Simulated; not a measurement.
# BN: a line through a two-coordinate scan, part 2 of 2

One line of a two-coordinate grid on BN (P6_3mc, No. 186; 4 atoms in the cell): c/a of the conventional cell at fixed volume is varied, at shift of B1 along [0 0 1] = 0.075 Å.

DFT LDA, scalar-relativistic, plane waves, PAW.

## 9. Grid point (0.075 Å, 1.903)

The input, input.yaml:

```yaml
crystal:
  lattice:
    - [2.4084870044, 0.0, 0.0]
    - [-1.2042435022, 2.0858109305, 0.0]
    - [0.0, 0.0, 4.5828690719]
  atoms:
    - { symbol: B, position: [0.6666666667, 0.3333333333, 1.0176718777] }
    - { symbol: B, position: [0.3333333333, 0.6666666667, 0.5176718777] }
    - { symbol: "N", position: [0.6666666667, 0.3333333333, 0.625291269] }
    - { symbol: "N", position: [0.3333333333, 0.6666666667, 0.125291269] }
basis:
  ecutwfc: 520.0
kpoints:
  mp_grid: { grid: [12, 12, 6] }
hamiltonian:
  xc: lda
  pseudopotentials: { kind: paw }
scf:
  occupations: { method: gaussian, width: 0.05 }
output:
  forces: true
  stress: true
  eigenvalues: true
  write_density: true
  write_potential: true
  elf: true
  volumetric_format: npy
```

Started as:

```console
$ dft run input.yaml --threads 1 --pin off --max-ram 2048MiB --backend cpu --events-out ev --progress --plain --runs-dir out
```

Standard output:

```text
Warning: RAYON_NUM_THREADS=1 ignored (pool sized by the plan → 1); use --threads N
Engine: dft, aarch64-unknown-linux-gnu
Pseudopotentials: kind: paw
Pseudopotential: B, paw, valence charge 3, recommended cutoff 420 eV (normal), B.paw
Pseudopotential: N, paw, valence charge 5, recommended cutoff 420 eV (normal), N.paw
Functional definition: SPW92
  exchange = slater_x
  correlation = pw_c
Crystal: 4 atoms, lattice volume = 23.023 Å³
Basis set: ecut = 520 eV, 647 PW (Γ)
Bands: 12, of which v1, the nominal top of the filled ones, is band 8 counted from 1 (7 counted from 0)
Symmetry: 12 space group operations
Space group: P63mc (ITA 186), of the structure as read, at distance tolerance 2.8e-5 Å
k-points: 76 of 864 (time reversal used)
Non-local potential: B, projectors of the file, l = 0: 2, l = 1: 2, l = 2: 1
Non-local potential: N, projectors of the file, l = 0: 2, l = 1: 2, l = 2: 1
PAW form: soft (Blöchl's): semilocal exchange-correlation on the pseudo side does not see the compensation charge
PAW frozen core: B, regenerated for the run's functional, and the local potential with it (the file was generated under x = pbe(κ = 0.804, μ = 0.2195149727645171), c = pbe(β = 0.06672455060314922))
PAW frozen core: N, regenerated for the run's functional, and the local potential with it (the file was generated under x = pbe(κ = 0.804, μ = 0.2195149727645171), c = pbe(β = 0.06672455060314922))
PAW one-centre angular grid: B, 110 points (default); XC on 64 Gauss nodes
PAW one-centre angular grid: N, 110 points (default); XC on 64 Gauss nodes
Initial density: superposition of atomic densities (neutral atoms: chi_scale 0, normalization atom), corrected by the library's trained network
Initial wavefunctions: pseudopotential atomic-orbital guess
Functional: x = slater, c = lda
SCF iter   1: F=—  HF=-1051.985321 eV  |F-HF|=—  |Δ(HF+E_count)|=         —  Δρ=1.14e-2  dr2=2.19e-2  ethr=1.77e-3  ⟨swp⟩=5.7  Hψ=4988  notcnv=0
preconditioner: auto → none  [insulator: Δε(μ)=4.300 eV  Ē_g=17.391 eV  σ=0.050 eV  W_gap=1.00  n_scr=2 (ndim 8)  ℏωp=31.0 eV  f_vac=0.000  D(μ)=0.00/eV (n_scr^D=0)  ε∞_Penn≈4.2]
SCF iter   2: F=—  HF=-1051.978557 eV  |F-HF|=—  |Δ(HF+E_count)|=   6.76e-3  Δρ=3.61e-3  dr2=1.27e-3  ethr=1.37e-4  ⟨swp⟩=2.2  Hψ=1878  notcnv=0
SCF iter   3: F=—  HF=-1051.978067 eV  |F-HF|=—  |Δ(HF+E_count)|=   4.90e-4  Δρ=1.09e-3  dr2=8.96e-5  ethr=7.96e-6  ⟨swp⟩=1.2  Hψ=982  notcnv=0
SCF iter   4: F=—  HF=-1051.978025 eV  |F-HF|=—  |Δ(HF+E_count)|=   4.19e-5  Δρ=4.68e-5  dr2=1.24e-7  ethr=5.60e-7  ⟨swp⟩=1.0  Hψ=936  notcnv=0
iter 5 did not close the SCF: its close was put off for the readings that it lacked (scf_convergence_deferred on its scf_iter line)
SCF iter   5: F=-1051.978025 eV  HF=-1051.978025 eV  |F-HF|=1.13e-9  |Δ(HF+E_count)|=   9.39e-9  Δρ=1.10e-5  dr2=7.28e-9  ethr=7.73e-10  ⟨swp⟩=2.0  Hψ=1504  notcnv=0
SCF iter   6: F=-1051.978025 eV  HF=-1051.978025 eV  |F-HF|=2.16e-11  |Δ(HF+E_count)|=  2.74e-10  Δρ=8.77e-7  dr2=6.26e-11  ethr=4.55e-11  ⟨swp⟩=4.8  Hψ=4708  notcnv=0
SCF 1 converged in 6 iterations: F = -1051.978025 eV  dr2 = 6.26e-11
SCF converged after 6 iterations
Free energy (F): -1051.978025 eV
Harris-Foulkes:  -1051.978025 eV  (|F-HF|=2.16e-11)
Internal energy: -1051.978025 eV  (E = F + TS)
E sigma→0 (E₀):  -1051.978025 eV
Fermi energy:    13.454135 eV
--- Per-component energies (eV) ---
  E_band       = 52.304912
  E_kinetic    = 376.629431
  E_local      = -367.449374  (includes V_loc(G=0)·N_el)
  E_nonlocal   = 119.450438
  E_hartree    = 102.724715
  E_xc         = -186.431232
  E_vxc        = -232.761416  (∫ρ·V_xc dr)
  E_paw        = -383.719657  (= ΣΔE_a)
  E_vpaw       = -49.013648  (= ΣTr[D̂ρ^β])
  E_aug_tail   = 0.000013  (compensation charges beyond the density's cutoff)
  E_ewald      = -713.434114
  E_core_change = 0.251757  (= ΣΔE_core)
  E_smearing   = -0.000000  (= −TS)
  E_closure    = -0.000000  (closes the sum)
  Σ components = -1051.978025   (vs F -1051.978025, Δ=0.00e0)
--- Forces (eV/Å), atoms counted from 1 ---
  atom   1  B     -0.00000000     0.00000000    -0.42447403
  atom   2  B     -0.00000000    -0.00000000    -0.42447403
  atom   3  N      0.00000000    -0.00000000     0.42448189
  atom   4  N     -0.00000000     0.00000000     0.42448189
  max |Σ_I F_I| component: 1.57e-5 eV/Å
--- Stress (GPa, compression-positive) ---
       56.994032       0.000000       0.000000
        0.000000      56.994032       0.000000
        0.000000       0.000000     -57.015520
  P = ⅓ Tr σ = 18.9908 GPa (189.908 kbar)
--- Band table (eV; the first three rows and the last of 76) ---
  k-point 0: bands = ["-9.2137", "-6.1565", "0.2752", "10.1270", "10.1270", "10.8524", "11.2527", "11.2527", "15.6552", "21.5223", "21.5223", "23.6929"]
  k-point 1: bands = ["-9.0800", "-6.5109", "0.9102", "9.4852", "10.1946", "10.1946", "11.1679", "11.1679", "16.9850", "21.6492", "21.6492", "23.5197"]
  k-point 2: bands = ["-8.6863", "-7.2750", "2.5071", "7.0697", "10.3841", "10.3841", "10.9443", "10.9443", "19.2625", "22.0048", "22.0048", "23.0744"]
  k-point 75: bands = ["-3.2401", "-3.2401", "2.8181", "2.8181", "2.8678", "2.8678", "8.3489", "8.3489", "18.5324", "18.5324", "20.8989", "20.8989"]
```

Run time: 6 s. Hardware: 1 thread of Arm Neoverse N1, shared host; peak memory 0.3 GiB.

Density in a lattice plane of the grid's cell (edges 2.41 and 4.58 Å, at 0.333 of the third edge), which holds B and N.

Values in e/Å³, 12 rows by 6 columns:
```
0.32 0.25 0.33 0.53 0.61 0.53
0.23 0.14 0.23 0.54 0.77 0.53
0.39 0.19 0.40 1.18 1.89 1.17
0.79 0.39 0.83 2.59 3.51 2.58
1.02 0.58 1.06 2.79 3.54 2.77
0.70 0.50 0.72 1.29 1.68 1.27
0.33 0.31 0.34 0.38 0.41 0.38
0.23 0.28 0.24 0.17 0.14 0.16
0.39 0.50 0.40 0.25 0.20 0.24
0.79 0.98 0.82 0.58 0.46 0.55
1.04 1.12 1.07 0.92 0.59 0.90
0.70 0.63 0.71 0.73 0.33 0.73
```
Columns run along the first of these edges and rows up along the second, over one cell in 6 and 12 even steps from the bottom left corner. Atoms in the plane (fractional): B at (0.67, 0.02), N at (0.67, 0.63).

ELF in the same plane.

Ten even steps from ' ' (0.01) to '@' (0.88):
```
++======++==::..  ..::==
::::..::::--====++====--
::      ::==**%%@@%%**==
--..  ..--**%%@@@@@@%%**
==..  ::==##%%@@@@@@%%##
**--..--**%%%%**++**%%%%
%%==--==##%%**--..--##%%
%%++--++%%@@##--..--##@@
%%++==++%%@@%%**==**%%@@
##++--==##%%%%######%%%%
++--::--++**************
::::::::::::::::::::::::
..::--::::..          ..
::======--..          ..
==****++==--::..  ....--
**######**++--::..::--++
%%##########++--::::++##
%%%%%%%%%%%%++::  ::++%%
%%%%##%%%%##==..    ==%%
####**####**--      --**
```
Columns run along the first of these edges and rows up along the second, over one cell in 12 and 20 even steps from the bottom left corner. Atoms in the plane (fractional): B at (0.67, 0.02), N at (0.67, 0.63).

Both are smooth fields of the valence electrons: close to the nuclei they are not physical.

Outside the cores ELF peaks at 0.93 on the B–N line, 0.7 Å from B.

Energy on the map's scale: 226 meV/atom.

## 10. Grid point (0.075 Å, 1.986)

input.yaml, as its differences from that of step 9:

```diff
@@ -2,5 +2,5 @@
   lattice:
-    - [2.4084870044, 0.0, 0.0]
-    - [-1.2042435022, 2.0858109305, 0.0]
-    - [0.0, 0.0, 4.5828690719]
+    - [2.3745324019, 0.0, 0.0]
+    - [-1.187266201, 2.0564053822, 0.0]
+    - [0.0, 0.0, 4.7148715373]
   atoms:
@@ -23,5 +23 @@
   eigenvalues: true
-  write_density: true
-  write_potential: true
-  elf: true
-  volumetric_format: npy
```

Started as:

```console
$ dft run input.yaml --threads 1 --pin off --max-ram 2048MiB --backend cpu --events-out ev --progress --plain --runs-dir out
```

Standard output, cut to the lines that bear on the results:

```text
Warning: RAYON_NUM_THREADS=1 ignored (pool sized by the plan → 1); use --threads N
[...]
[... 4 set-up lines as earlier in the session ...]
[...]
Crystal: 4 atoms, lattice volume = 23.023 Å³
Basis set: ecut = 520 eV, 623 PW (Γ)
Bands: 12, of which v1, the nominal top of the filled ones, is band 8 counted from 1 (7 counted from 0)
[... 2 set-up lines as earlier in the session ...]
k-points: 76 of 864 (time reversal used)
[...]
SCF iter   1: F=—  HF=-1051.455247 eV  |F-HF|=—  |Δ(HF+E_count)|=         —  Δρ=1.17e-2  dr2=2.31e-2  ethr=1.77e-3  ⟨swp⟩=5.7  Hψ=5007  notcnv=0
[...]
SCF iter   6: F=-1051.447365 eV  HF=-1051.447365 eV  |F-HF|=1.73e-11  |Δ(HF+E_count)|=  3.27e-11  Δρ=9.96e-7  dr2=7.66e-11  ethr=5.73e-11  ⟨swp⟩=1.9  Hψ=2770  notcnv=0
[...]
SCF converged after 6 iterations
Free energy (F): -1051.447365 eV
[...]
E sigma→0 (E₀):  -1051.447365 eV
Fermi energy:    12.992009 eV
[...]
--- Forces (eV/Å), atoms counted from 1 ---
  atom   1  B      0.00000000    -0.00000000     0.11498642
  atom   2  B      0.00000000     0.00000000     0.11498642
  atom   3  N     -0.00000000     0.00000000    -0.11497511
  atom   4  N      0.00000000    -0.00000000    -0.11497511
[...]
--- Stress (GPa, compression-positive) ---
       76.122819      -0.000000      -0.000000
       -0.000000      76.122819      -0.000000
       -0.000000      -0.000000     -69.793019
  P = ⅓ Tr σ = 27.4842 GPa (274.842 kbar)
--- Band table (eV; the first three rows and the last of 76) ---
  k-point 0: bands = ["-9.2939", "-6.5918", "0.2321", "10.3548", "10.4376", "10.4376", "11.3657", "11.3657", "14.6178", "21.9869", "21.9869", "23.8729"]
[...]
```

Run time: 4.2 s. Hardware: 1 thread of Arm Neoverse N1, shared host; peak memory 0.3 GiB.

Energy on the map's scale: 359 meV/atom.

## 11. What came out

This closing draws on all 2 parts.

```
c/a of the conventional cell at fixed volume  step  energy (meV/atom)  slope (meV/atom per unit)  pressure (GPa)  band gap on the k-mesh (eV)  largest force on an atom (eV/Å)
                                       1.324     3                601                      −3977            19.3                         4.27                             0.58
                                       1.406     4                327                      −2669             8.8                         4.64                             0.65
                                       1.489     5                153                      −1587             3.0                         5.01                             1.32
                                       1.572     –                 59                       −709             1.1                         5.32                             1.57
                                       1.655     6                 31                          0             2.4                         5.30                             1.53
                                       1.737     7                 55                        576             6.1                         5.45                             1.29
                                       1.820     8                123                       1046            11.7                         5.49                             0.91
                                       1.903     9                226                       1435            19.0                         4.40                             0.42
                                       1.986    10                359                       1760            27.5                         3.25                             0.12
```

Energies count from the relaxed crystal. Rows without a step come from runs not printed here or follow by symmetry. Slopes come from the forces (and the stress, where the cell changes), not from differences of energies.

The lowest point of the line is at 1.655, 31 meV/atom from the zero. Energies and slopes round the minimum, fitted together, put the minimum at 1.6547, with a curvature of about 7700 meV/atom per (unit)². The well is lopsided: two grid steps out, the energy rises by 122 meV/atom towards smaller values and 92 meV/atom towards larger ones. The highest point computed, at 1.324, lies 570 meV/atom above the lowest. This is one cut through a surface in two coordinates; the map's lowest point lies off it.

The gaps are Kohn-Sham values of a semilocal functional, not quasiparticle or optical gaps. Such gaps usually fall short of the measured ones.
